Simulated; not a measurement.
# CsTl3Au3: what a guessed cell relaxes into, part 3 of 3

The task: take a trial cell of CsTl3Au3 to zero force and stress.

DFT PBE, scalar-relativistic, plane waves, PAW. The steps go on from the part before.

**4. A run with other settings**

File input.yaml:

```yaml
crystal:
  lattice:
    - [6.2771151674, 0.0, 0.0]
    - [0.0, 6.2771151674, 0.0]
    - [0.0, 0.0, 6.2771151674]
  atoms:
    - { symbol: Cs, position: [0.5, 0.5, 0.5] }
    - { symbol: Tl, position: [0.0, 0.5, 0.5] }
    - { symbol: Tl, position: [0.5, 0.5, 0.0] }
    - { symbol: Tl, position: [0.5, 0.0, 0.5] }
    - { symbol: Au, position: [0.0, 0.5, 0.0] }
    - { symbol: Au, position: [0.5, 0.0, 0.0] }
    - { symbol: Au, position: [0.0, 0.0, 0.5] }
basis:
  ecutwfc: 420
kpoints:
  mp_grid: { grid: [6, 6, 6] }
hamiltonian:
  xc: pbe
  hubbard: { sites: [{ species: Au, l: d, u_eff: 20.0 }] }
scf:
  occupations: { method: gaussian, width: 0.1 }
  max_iter: 50
output:
  forces: true
  eigenvalues: true
  stress: true
```

Run with:

```
> dft run input.yaml --threads 1 --pin off --max-ram 2048MiB --backend cpu --events-out ev --progress --plain --runs-dir out
```

Standard output, shortened:

```text
Warning: RAYON_NUM_THREADS=1 ignored (pool sized by the plan → 1); use --threads N
Cs: projections on atomic orbitals take those of the free atom [Kr 4d10] 5s2 5p6 6s1, of charge +0.00 (hamiltonian.pseudopotentials.projection_atoms); the dataset's partial waves leave at most 8.5e-6 of an orbital's norm unspanned inside its sphere
[...]
  atom   4  Tl    -0.00000000    -0.00000000     0.00000000
  atom   5  Au     0.00000000     0.00000000     0.00000000
  atom   6  Au    -0.00000000    -0.00000000    -0.00000000
  atom   7  Au     0.00000000    -0.00000000     0.00000000
[...]
--- Stress (GPa, compression-positive) ---
        2.579290      -0.000000       0.000000
       -0.000000       2.579290       0.000000
        0.000000       0.000000       2.579290
  P = ⅓ Tr σ = 2.5793 GPa (25.793 kbar)
--- Band table (eV; the first three rows and the last of 20) ---
[...]
Occupation matrices written to <dir>
```

Run time: 48 s. Hardware: 1 thread of Arm Neoverse N1, shared host; peak memory 0.78 GiB.

**5. A look at that input**

This run ends as converged, with warnings (filled band counts differ across k points). That alone doesn't make the input a sound one.

Look at the input: hamiltonian.hubbard.sites is [{species: Au, l: d, u_eff: 20.0}]. The Hubbard parameter is far from any physical value.

The way back: delete hamiltonian.hubbard.sites.

| run | ending | energy change | pressure (GPa) | gap (eV) | force (eV/Å) | cycles | time |
| --- | --- | --- | --- | --- | --- | --- | --- |
| step 3 | converged | 0 | 0.0 | 0.00 | 0.00 | - | 3.1 min |
| altered | converged | +379.7 meV/atom (U changed: no physical gain or loss) | 2.6 | 0.00 | 0.00 | 10 | 48 s |

Changing the Hubbard U moves the energy by +379.7 meV/atom, and the pressure goes from 0.0 to 2.6 GPa. The U term adds an energy of its own, so the shift says nothing about which run is better.

**6. Relaxation repeated from the relaxed cell**

File input.yaml:

```yaml
crystal:
  lattice:
    - [6.2771151674, 0.0, 0.0]
    - [0.0, 6.2771151674, 0.0]
    - [0.0, 0.0, 6.2771151674]
  atoms:
    - { symbol: Cs, position: [0.5, 0.5, 0.5] }
    - { symbol: Tl, position: [0.0, 0.5, 0.5] }
    - { symbol: Tl, position: [0.5, 0.5, 0.0] }
    - { symbol: Tl, position: [0.5, 0.0, 0.5] }
    - { symbol: Au, position: [0.0, 0.5, 0.0] }
    - { symbol: Au, position: [0.5, 0.0, 0.0] }
    - { symbol: Au, position: [0.0, 0.0, 0.5] }
basis:
  ecutwfc: 420
kpoints:
  mp_grid: { grid: [6, 6, 6] }
hamiltonian:
  xc: pbe
scf:
  occupations: { method: gaussian, width: 0.1 }
output:
  forces: true
  stress: true
  eigenvalues: true
relax:
  adjacent_minimum: "off"
  f_tol: 0.01
  max_steps: 80
  cell: { stress_tol: 0.05 }
```

Run with:

```
> dft run input.yaml --threads 1 --pin off --max-ram 2048MiB --backend cpu --events-out ev --progress --plain --runs-dir out
```

Standard output, shortened:

```text
Warning: RAYON_NUM_THREADS=1 ignored (pool sized by the plan → 1); use --threads N
[...]
[... 5 set-up lines as earlier in the session ...]
[...]
Crystal: 7 atoms, lattice volume = 247.332 Å³
[...]
  cell:  # Å, volume = 247.3320 Å³
    - [6.2771151674, 0.0, 0.0]
    - [0.0, 6.2771151674, 0.0]
    - [0.0, 0.0, 6.2771151674]
  atoms:
    - { symbol: Cs, position: [0.5, 0.5, 0.5] }
    - { symbol: Tl, position: [0.0, 0.5, 0.5] }
    - { symbol: Tl, position: [0.5, 0.5, 0.0] }
    - { symbol: Tl, position: [0.5, 0.0, 0.5] }
    - { symbol: Au, position: [0.0, 0.5, 0.0] }
    - { symbol: Au, position: [0.5, 0.0, 0.0] }
    - { symbol: Au, position: [0.0, 0.0, 0.5] }
```

It took 74 s on 1 thread of Arm Neoverse N1, shared host; peak memory 0.61 GiB.

The steps of the relaxation:

```
step  E - E(step 1) (eV/cell)  largest force component (eV/Å)  pressure (GPa)  volume (Å³)
   1                   0.0000                          0.0000            0.00       247.33
   2                   0.0000                          0.0000            0.00       247.33
```

Step 1 is the start. Step 2 repeats the geometry before it on a plane-wave basis chosen anew for that cell, so its energy need not be comparable with the rows above.

|  | before | after | change |
| --- | --- | --- | --- |
| a (Å) | 6.277 | 6.277 | 0.0 % |
| b (Å) | 6.277 | 6.277 | 0.0 % |
| c (Å) | 6.277 | 6.277 | 0.0 % |
| volume (Å³/atom) | 35.33 | 35.33 | 0.0 % |
| shortest distance (Å) | 3.139 | 3.139 | 0.0 % |
| space group (0.01 Å) | Pm-3m | Pm-3m | same |

The run keeps the 48 symmetry operations of the start, so it could not have lowered the symmetry.

**7. Summary of results**

The summary covers parts 1 to 3. Changes of volume or cell count from the first structure of part 1.

| quantity | value |
| --- | --- |
| symmetry at the end (tolerance 0.05 Å) | space group Pm-3m (No. 221) |
| conventional cell | a = 6.277 Å, b = 6.277 Å, c = 6.277 Å, α = 90.00°, β = 90.00°, γ = 90.00° |
| volume | 35.33 Å³/atom |
| energy over the elements | +0.49 eV/atom |
| gap on the mesh | none (metal) |

In words: The space group Pm-3m (No. 221) is kept, and the volume per atom grows by 12.0 % from the first guess. With a positive formation energy it can't be a ground state. No finished test with a distortion of lower symmetry is shown, so the end may be a saddle point. The runs treat Au, Tl without spin-orbit coupling.
